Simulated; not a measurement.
# Ta: candidate structures

Aim: relax 2 candidate structures of Ta by the same steps and rank them by energy.

Method: DFT r2SCAN, scalar-relativistic, plane waves, PAW.

**1. The structure to begin with**

The structure is cubic, space group Im-3m (No. 229). Conventional cell: a = 3.310 Å, b = 3.310 Å, c = 3.310 Å, α = 90.00°, β = 90.00°, γ = 90.00°. Ta (site symmetry m-3m) is surrounded by 8 Ta at 2.87 Å.

As a file:

```
Ta
1.0
    -1.65493    1.65493    1.65493
     1.65493   -1.65493    1.65493
     1.65493    1.65493   -1.65493
Ta
1
Cartesian
  0.0000 0.0000 0.0000
```

This is candidate A: structure listed in a database for this formula (Im-3m, No. 229).

**2. Probe: one point at the start (candidate A)**

The input, input.yaml:

```yaml
crystal:
  lattice:
    - [-1.6549278069, 1.6549278069, 1.6549278069]
    - [1.6549278069, -1.6549278069, 1.6549278069]
    - [1.6549278069, 1.6549278069, -1.6549278069]
  atoms:
    - { symbol: Ta, position: [0.0, 0.0, 0.0] }
basis:
  ecutwfc: 500
kpoints:
  mp_grid: { grid: [8, 8, 8] }
hamiltonian:
  xc: r2scan
scf:
  occupations: { method: gaussian, width: 0.1 }
  lower_state_search: "off"
output:
  forces: true
  stress: true
  eigenvalues: true
```

The program printed, cut to the lines that bear on the results:

```text
[...]
SCF converged after 6 iterations
Free energy (F): -9944.332569 eV
[...]
E sigma→0 (E₀):  -9944.330096 eV
Entropy (-TS):   -0.004945 eV (-4.945 meV/atom)
Fermi energy:    18.382753 eV
[...]
--- Forces (eV/Å), atoms counted from 1 ---
  atom   1  Ta    -0.00000000     0.00000000    -0.00000000
[...]
--- Stress (GPa, compression-positive) ---
       -3.366223       0.000000      -0.000000
       -0.000000      -3.366223       0.000000
        0.000000       0.000000      -3.366223
  P = ⅓ Tr σ = -3.3662 GPa (-33.662 kbar)
--- Band table (eV; the first three rows and the last of 29) ---
  k-point 0: bands = ["-50.5267", "-15.8055", "-15.8055", "-15.8055", "10.0781", "19.2040", "19.2040", "19.2040", "22.6698", "22.6698", "33.6036"]
[...]
```

Wall time 1.7 s (1 thread of an Arm CPU, shared host); peak memory 0.31 GiB.

From the probe: pressure -3.4 GPa, largest force 0.00 eV/Å, gap on this mesh none (metal). By this gap the next run takes a mesh of 24×24×24.

**3. Relaxing cell and atoms (candidate A)**

input.yaml: that of step 2 with these lines changed.

```diff
@@ -10,3 +10,3 @@
 kpoints:
-  mp_grid: { grid: [8, 8, 8] }
+  mp_grid: { grid: [24, 24, 24] }
 hamiltonian:
@@ -15,3 +15,2 @@
   occupations: { method: gaussian, width: 0.1 }
-  lower_state_search: "off"
 output:
@@ -20 +19,6 @@
   eigenvalues: true
+relax:
+  adjacent_minimum: "off"
+  f_tol: 0.01
+  max_steps: 80
+  cell: { stress_tol: 0.05 }
```

The program printed:

```text
Warning: RAYON_NUM_THREADS=1 ignored (pool sized by the plan → 1); use --threads N
Engine: dft, aarch64-unknown-linux-gnu
Pseudopotentials: kind: paw
Pseudopotential: Ta, paw, valence charge 13, recommended cutoff 500 eV (meta_gga), Ta.paw
Functional definition: r2SCAN
  parameter k0 = 0.174
  parameter k1 = 0.065
  parameter a1 = 4.9479
  exchange = r2scan_x(k0 = k0, k1 = k1, a1 = a1)
  correlation = r2scan_c
Crystal: 1 atoms, lattice volume = 18.130 Å³
Basis set: ecut = 500 eV, 459 PW (Γ), exchange–correlation on 96×96×96 points (64 copies of the dense FFT grid, shifted against one another)
Bands: 11, of which v1, the nominal top of the filled ones, is band 7 counted from 1 (6 counted from 0)
Symmetry: 48 space group operations
Space group: Im-3m (ITA 229), of the structure as read, at distance tolerance 2.6e-5 Å
k-points: 413 of 13824
Non-local potential: Ta, projectors of the file, l = 0: 3, l = 1: 2, l = 2: 2, l = 3: 1
PAW form: soft (Blöchl's): semilocal exchange-correlation on the pseudo side does not see the compensation charge
PAW frozen core: Ta, regenerated for the run's functional (the file was generated under x = pbe(κ = 0.804, μ = 0.2195149727645171), c = pbe(β = 0.06672455060314922))
PAW one-centre angular grid: Ta, 590 points (default); XC on 160 Gauss nodes
Initial density: superposition of atomic densities (neutral atoms: chi_scale 0, normalization atom), corrected by the library's trained network
Initial wavefunctions: pseudopotential atomic-orbital guess
Functional: x = r2scan, c = r2scan; τ floored in thin density (d = 2e-4 eV/Å³)
SCF iter   1: F=—  HF=-9944.303451 eV  |F-HF|=—  |Δ(HF+E_count)|=         —  Δρ=6.09e-3  dr2=1.71e-3  dr2_τ=1.50e-2  ethr=1.77e-3  ⟨swp⟩=5.5  Hψ=27275  notcnv=0
preconditioner: auto → none  [metal: Δε(μ)=0.009 eV  Ē_g=8.703 eV  σ=0.100 eV  W_gap=0.05  n_scr=0 (ndim 8)  ℏωp=19.5 eV  f_vac=0.000  D(μ)=1.28/eV (n_scr^D=12)]
SCF iter   2: F=—  HF=-9944.320326 eV  |F-HF|=—  |Δ(HF+E_count)|=   1.69e-2  Δρ=3.53e-3  dr2=6.81e-4  dr2_τ=2.34e-4  ethr=1.31e-5  ⟨swp⟩=2.1  Hψ=10474  notcnv=0  defer=31
SCF iter   3: F=—  HF=-9944.321111 eV  |F-HF|=—  |Δ(HF+E_count)|=   7.85e-4  Δρ=3.64e-4  dr2=2.07e-5  dr2_τ=1.35e-5  ethr=5.24e-6  ⟨swp⟩=2.0  Hψ=6433  notcnv=0  defer=31
SCF iter   4: F=—  HF=-9944.321109 eV  |F-HF|=—  |Δ(HF+E_count)|=   2.42e-6  Δρ=1.57e-4  dr2=1.89e-6  dr2_τ=1.05e-6  ethr=1.60e-7  ⟨swp⟩=2.4  Hψ=6696  notcnv=0  defer=31
SCF iter   5: F=—  HF=-9944.321110 eV  |F-HF|=—  |Δ(HF+E_count)|=   8.31e-7  Δρ=9.25e-5  dr2=6.27e-7  dr2_τ=2.64e-7  ethr=1.45e-8  ⟨swp⟩=1.0  Hψ=4420  notcnv=0  defer=31
SCF iter   6: F=-9944.321110 eV  HF=-9944.321110 eV  |F-HF|=3.66e-9  |Δ(HF+E_count)|=   2.78e-7  Δρ=9.81e-6  dr2=7.59e-9  dr2_τ=5.14e-9  ethr=7.69e-10  ⟨swp⟩=4.1  Hψ=18596  notcnv=0
SCF 1 converged in 6 iterations: F = -9944.321110 eV  dr2 = 7.59e-9
relax step   1: F+E_penalty+E_count = -9944.32110994 eV  Δ(F+E_penalty+E_count) = +0.000e0 eV  max|allowed force component| = 0.000e0 eV/Å  Δτ_max = 0.0000 Å  P = -0.949 GPa  Ω = 18.130 Å³  (6 SCF iters, dr2 threshold 1.00e-7 eV, accepted)
Crystal: 1 atoms, lattice volume = 17.792 Å³
Basis set: ecut = 500 eV, 429 PW (Γ), exchange–correlation on 96×96×96 points (64 copies of the dense FFT grid, shifted against one another)
Initial density: handed on by an earlier stage of this run
Initial wavefunctions: those handed on with the density
iter 1 solved again at ethr=1.36e-6 eV; its pass at ethr=3.10e-3 eV (dr2=1.77e-4 eV) is discarded
SCF iter   1: F=—  HF=-9944.313239 eV  |F-HF|=—  |Δ(HF+E_count)|=         —  Δρ=9.21e-4  dr2=1.35e-4  dr2_τ=4.14e-3  ethr=1.36e-6  ⟨swp⟩=2.5  Hψ=33093  notcnv=0
preconditioner: auto → none  [metal: Δε(μ)=0.004 eV  Ē_g=8.867 eV  σ=0.100 eV  W_gap=0.02  n_scr=0 (ndim 8)  ℏωp=19.7 eV  f_vac=0.000  D(μ)=1.23/eV (n_scr^D=12)]
SCF iter   2: F=—  HF=-9944.319211 eV  |F-HF|=—  |Δ(HF+E_count)|=   5.97e-3  Δρ=3.28e-4  dr2=6.32e-6  dr2_τ=5.47e-6  ethr=1.04e-6  ⟨swp⟩=2.1  Hψ=7298  notcnv=0
SCF iter   3: F=—  HF=-9944.319234 eV  |F-HF|=—  |Δ(HF+E_count)|=   2.29e-5  Δρ=1.88e-4  dr2=2.05e-6  dr2_τ=5.64e-7  ethr=4.86e-8  ⟨swp⟩=2.8  Hψ=7094  notcnv=0
SCF iter   4: F=-9944.319240 eV  HF=-9944.319240 eV  |F-HF|=3.63e-9  |Δ(HF+E_count)|=   6.28e-6  Δρ=4.81e-6  dr2=1.93e-9  dr2_τ=4.34e-9  ethr=7.69e-10  ⟨swp⟩=4.6  Hψ=25252  notcnv=0
SCF 2 converged in 4 iterations: F = -9944.319240 eV  dr2 = 1.93e-9
relax step   2: F+E_penalty+E_count = -9944.31923986 eV  Δ(F+E_penalty+E_count) = +1.870e-3 eV  max|allowed force component| = 0.000e0 eV/Å  Δτ_max = 0.0000 Å  P = +2.904 GPa  Ω = 17.792 Å³  energy of the carried Pulay correction = +1.297e-4 eV  (4 SCF iters, dr2 threshold 1.00e-7 eV, rejected (line search))
Crystal: 1 atoms, lattice volume = 18.046 Å³
iter 1 solved again at ethr=7.82e-7 eV; its pass at ethr=3.10e-3 eV (dr2=1.02e-4 eV) is discarded
SCF iter   1: F=—  HF=-9944.317857 eV  |F-HF|=—  |Δ(HF+E_count)|=         —  Δρ=6.99e-4  dr2=7.84e-5  dr2_τ=2.38e-3  ethr=7.82e-7  ⟨swp⟩=2.6  Hψ=33205  notcnv=0
preconditioner: auto → none  [metal: Δε(μ)=0.016 eV  Ē_g=8.736 eV  σ=0.100 eV  W_gap=0.09  n_scr=0 (ndim 8)  ℏωp=19.5 eV  f_vac=0.000  D(μ)=1.28/eV (n_scr^D=12)]
SCF iter   2: F=—  HF=-9944.321381 eV  |F-HF|=—  |Δ(HF+E_count)|=   3.52e-3  Δρ=2.49e-4  dr2=3.72e-6  dr2_τ=2.70e-6  ethr=6.03e-7  ⟨swp⟩=2.1  Hψ=7282  notcnv=0
SCF iter   3: F=—  HF=-9944.321395 eV  |F-HF|=—  |Δ(HF+E_count)|=   1.35e-5  Δρ=1.41e-4  dr2=1.17e-6  dr2_τ=3.19e-7  ethr=2.86e-8  ⟨swp⟩=3.0  Hψ=7370  notcnv=0
SCF iter   4: F=—  HF=-9944.321398 eV  |F-HF|=—  |Δ(HF+E_count)|=   3.19e-6  Δρ=6.52e-6  dr2=3.72e-9  dr2_τ=5.71e-9  ethr=8.98e-9  ⟨swp⟩=2.0  Hψ=6795  notcnv=0
SCF iter   5: F=—  HF=-9944.321398 eV  |F-HF|=—  |Δ(HF+E_count)|=   1.74e-9  Δρ=2.29e-6  dr2=6.48e-10  dr2_τ=1.94e-11  ethr=2.86e-11  ⟨swp⟩=2.6  Hψ=7338  notcnv=0
SCF iter   6: F=—  HF=-9944.321398 eV  |F-HF|=—  |Δ(HF+E_count)|=  2.56e-10  Δρ=7.41e-7  dr2=5.21e-11  dr2_τ=6.30e-12  ethr=4.98e-12  ⟨swp⟩=2.5  Hψ=6698  notcnv=0
SCF iter   7: F=-9944.321398 eV  HF=-9944.321398 eV  |F-HF|=1.82e-12  |Δ(HF+E_count)|=  5.28e-11  Δρ=2.47e-7  dr2=5.88e-12  dr2_τ=9.35e-13  ethr=1.00e-12  ⟨swp⟩=5.8  Hψ=16910  notcnv=0
SCF 3 converged in 7 iterations: F = -9944.321398 eV  dr2 = 5.88e-12
relax step   3: F+E_penalty+E_count = -9944.32139779 eV  Δ(F+E_penalty+E_count) = -2.878e-4 eV  max|allowed force component| = 0.000e0 eV/Å  Δτ_max = 0.0000 Å  P = -0.019 GPa  Ω = 18.046 Å³  energy of the carried Pulay correction = +3.217e-5 eV  (7 SCF iters, accepted)
Initial wavefunctions: pseudopotential atomic-orbital guess (no wavefunctions were taken with the density)
iter 1 solved again at ethr=2.23e-8 eV; its pass at ethr=3.10e-3 eV (dr2=2.90e-6 eV) is discarded
SCF iter   1: F=—  HF=-9944.321366 eV  |F-HF|=—  |Δ(HF+E_count)|=         —  Δρ=1.13e-5  dr2=2.50e-9  dr2_τ=2.66e-8  ethr=2.23e-8  ⟨swp⟩=3.3  Hψ=40558  notcnv=0
preconditioner: auto → none  [metal: Δε(μ)=0.014 eV  Ē_g=8.741 eV  σ=0.100 eV  W_gap=0.08  n_scr=0 (ndim 8)  ℏωp=19.5 eV  f_vac=0.000  D(μ)=1.27/eV (n_scr^D=12)]
SCF iter   2: F=—  HF=-9944.321367 eV  |F-HF|=—  |Δ(HF+E_count)|=   1.08e-6  Δρ=5.58e-6  dr2=6.01e-10  dr2_τ=8.49e-10  ethr=1.92e-11  ⟨swp⟩=2.5  Hψ=7376  notcnv=0
SCF iter   3: F=-9944.321367 eV  HF=-9944.321367 eV  |F-HF|=9.09e-12  |Δ(HF+E_count)|=  7.60e-10  Δρ=2.43e-7  dr2=3.34e-12  dr2_τ=9.85e-13  ethr=1.00e-12  ⟨swp⟩=4.4  Hψ=22266  notcnv=0
SCF 4 converged in 3 iterations: F = -9944.321367 eV  dr2 = 3.34e-12
relax step   4: F+E_penalty+E_count = -9944.32136661 eV  Δ(F+E_penalty+E_count) = +3.118e-5 eV  max|allowed force component| = 0.000e0 eV/Å  Δτ_max = 0.0000 Å  P = -0.020 GPa  Ω = 18.046 Å³  stress off target by 2.00e-2 GPa  SCF on the basis re-selected at this cell (its energy is not comparable with the rows above)  (3 SCF iters)
basis re-selected at this cell: Δ(F+E_penalty+E_count) = +3.118e-5 eV, ΔP = -0.001 GPa vs the last step (what re-selecting the basis moved, of the pressure what is left beyond the Pulay correction that the steps carried, after the strain that the cell walked since its last selection, with what the two solves' SCF thresholds leave and, on support functions, any second-order correction that the steps lacked; it is no measure of the basis error at this ecutwfc). This SCF's stress stands 2.00e-2 GPa from its target on what of the cell is left free (relax.cell.stress_tol is 5.00e-2 GPa) and its largest allowed force component is 0.00e0 eV/Å (relax.f_tol is 1.00e-2 eV/Å): within both
SCF converged after 3 iterations
Free energy (F): -9944.321367 eV
Harris-Foulkes:  -9944.321367 eV  (|F-HF|=9.09e-12)
Internal energy: -9944.314998 eV  (E = F + TS)
E sigma→0 (E₀):  -9944.318183 eV
Entropy (-TS):   -0.006368 eV (-6.368 meV/atom)
Fermi energy:    18.434612 eV
--- Per-component energies (eV) ---
  E_band       = -117.002648
  E_kinetic    = 366.932667
  E_local      = -548.679498  (includes V_loc(G=0)·N_el)
  E_nonlocal   = 14.992804
  E_hartree    = 190.536069
  E_xc         = -204.401931
  E_vxc        = -222.053957  (∫ρ·V_xc dr)
  E_paw        = -8423.002128  (= ΣΔE_a)
  E_vpaw       = -120.487339  (= ΣTr[D̂ρ^β])
  E_aug_tail   = 0.000085  (compensation charges beyond the density's cutoff)
  E_vtau       = 11.220491  (kinetic-family band-sum trace: ∫τ·v_τ [+ j·A + Jᵃ·Aᵃ] dr)
  E_ewald      = -1339.936787
  E_core_change = -0.756280  (= ΣΔE_core)
  E_smearing   = -0.006368  (= −TS)
  E_closure    = -0.000000  (closes the sum)
  Σ components = -9944.321367   (vs F -9944.321367, Δ=0.00e0)
--- Forces (eV/Å), atoms counted from 1 ---
  atom   1  Ta    -0.00000000     0.00000000     0.00000000
  max |Σ_I F_I| component: 1.54e-33 eV/Å
--- Stress (GPa, compression-positive) ---
       -0.019958       0.000000       0.000000
        0.000000      -0.019958      -0.000000
        0.000000      -0.000000      -0.019958
  P = ⅓ Tr σ = -0.0200 GPa (-0.200 kbar)
--- Band table (eV; the first three rows and the last of 413) ---
  k-point 0: bands = ["-50.4624", "-15.7296", "-15.7296", "-15.7296", "10.1571", "19.2861", "19.2861", "19.2861", "22.7644", "22.7644", "33.7174"]
  k-point 1: bands = ["-50.4602", "-15.7523", "-15.7365", "-15.7297", "10.2380", "19.2317", "19.2707", "19.3647", "22.6710", "22.7634", "33.7916"]
  k-point 2: bands = ["-50.4540", "-15.8187", "-15.7568", "-15.7301", "10.4760", "19.0765", "19.2131", "19.5991", "22.4417", "22.7633", "33.9956"]
  k-point 412: bands = ["-50.2437", "-16.5795", "-16.5795", "-16.5795", "14.5123", "14.5123", "25.5409", "25.5409", "25.5409", "27.3956", "27.3956"]
--- Relaxed structure (3 steps of the walk, 2 accepted, 1 SCFs on fresh bases) ---
  F+E_penalty+E_count = -9944.32136661 eV   max|allowed force component| = 0.000e0 eV/Å   (the final SCF, on the basis selected at the relaxed cell)
  cell:  # Å, volume = 18.0456 Å³
    - [-1.6523578887550723, 1.6523578887550723, 1.6523578887550723]
    - [1.6523578887550723, -1.6523578887550723, 1.6523578887550723]
    - [1.6523578887550723, 1.6523578887550723, -1.6523578887550723]
  atoms:
    - { symbol: Ta, position: [0.0, 0.0, 0.0] }
```

Run time: 44 s. Hardware: 1 thread of an Arm CPU, shared host; peak memory 0.45 GiB.

Relaxation path:

| step | E - E(step 1) (eV/cell) | largest force component (eV/Å) | pressure (GPa) | volume (Å³) |
| --- | --- | --- | --- | --- |
| 1 | 0.0000 | 0.0000 | -0.95 | 18.13 |
| 2 | 0.0019 | 0.0000 | 2.90 | 17.79 |
| 3 | -0.0003 | 0.0000 | -0.02 | 18.05 |
| 4 | -0.0003 | 0.0000 | -0.02 | 18.05 |

Step 1 is the start. Step 4 repeats the geometry before it on a plane-wave basis chosen anew for that cell, so its energy need not be comparable with the rows above. The walk judges its steps with a correction for the finite basis (Pulay term) that this column leaves out, so accepted steps can climb here and lower ones be refused.

Lengths and angles in the start's conventional setting:

|  | before | after | change |
| --- | --- | --- | --- |
| a (Å) | 3.310 | 3.305 | -0.2 % |
| b (Å) | 3.310 | 3.305 | -0.2 % |
| c (Å) | 3.310 | 3.305 | -0.2 % |
| volume (Å³/atom) | 18.13 | 18.05 | -0.5 % |
| shortest distance (Å) | 2.866 | 2.862 | -0.2 % |
| space group (0.01 Å) | Im-3m | Im-3m | same |

Forces and stress were held to the start's 48 operations: a distortion of lower symmetry was not tested.

**4. Candidate B: structure listed in a database for this formula (Fm-3m, No. 225)**

It takes space group Fm-3m (No. 225, cubic). Conventional cell: a = 4.172 Å, b = 4.172 Å, c = 4.172 Å, α = 90.00°, β = 90.00°, γ = 90.00°. Around Ta (site symmetry m-3m) lie 12 Ta at 2.95 Å.

```
Ta
1.0
     0.00000    2.08591    2.08591
     2.08591    0.00000    2.08591
     2.08591    2.08591    0.00000
Ta
1
Cartesian
  0.0000 0.0000 0.0000
```

**5. A first look at the start (candidate B)**

The input, input.yaml:

```yaml
crystal:
  lattice:
    - [0.0, 2.0859058039, 2.0859058039]
    - [2.0859058039, 0.0, 2.0859058039]
    - [2.0859058039, 2.0859058039, 0.0]
  atoms:
    - { symbol: Ta, position: [0.0, 0.0, 0.0] }
basis:
  ecutwfc: 500
kpoints:
  mp_grid: { grid: [8, 8, 8] }
hamiltonian:
  xc: r2scan
scf:
  occupations: { method: gaussian, width: 0.1 }
  lower_state_search: "off"
output:
  forces: true
  stress: true
  eigenvalues: true
```

The program printed, cut to the lines that bear on the results:

```text
[...]
SCF converged after 6 iterations
Free energy (F): -9944.058587 eV
[...]
E sigma→0 (E₀):  -9944.053940 eV
Entropy (-TS):   -0.009294 eV (-9.294 meV/atom)
Fermi energy:    18.744054 eV
[...]
--- Forces (eV/Å), atoms counted from 1 ---
  atom   1  Ta    -0.00000000     0.00000000     0.00000000
[...]
--- Stress (GPa, compression-positive) ---
        6.997726       0.000000       0.000000
       -0.000000       6.997726       0.000000
       -0.000000       0.000000       6.997726
  P = ⅓ Tr σ = 6.9977 GPa (69.977 kbar)
--- Band table (eV; the first three rows and the last of 29) ---
  k-point 0: bands = ["-50.6361", "-15.9117", "-15.9117", "-15.9117", "10.0567", "19.2255", "19.2255", "19.2255", "22.6253", "22.6253", "31.4136"]
[...]
```

Run time: 1.5 s. Hardware: 1 thread of an Arm CPU, shared host; peak memory 0.31 GiB.

The probe gives pressure 7.0 GPa, largest force 0.00 eV/Å, gap on this mesh none (metal). Stress or forces are large, so a loose relaxation on a coarse mesh comes first.

(Continued in part 2 of 3.)
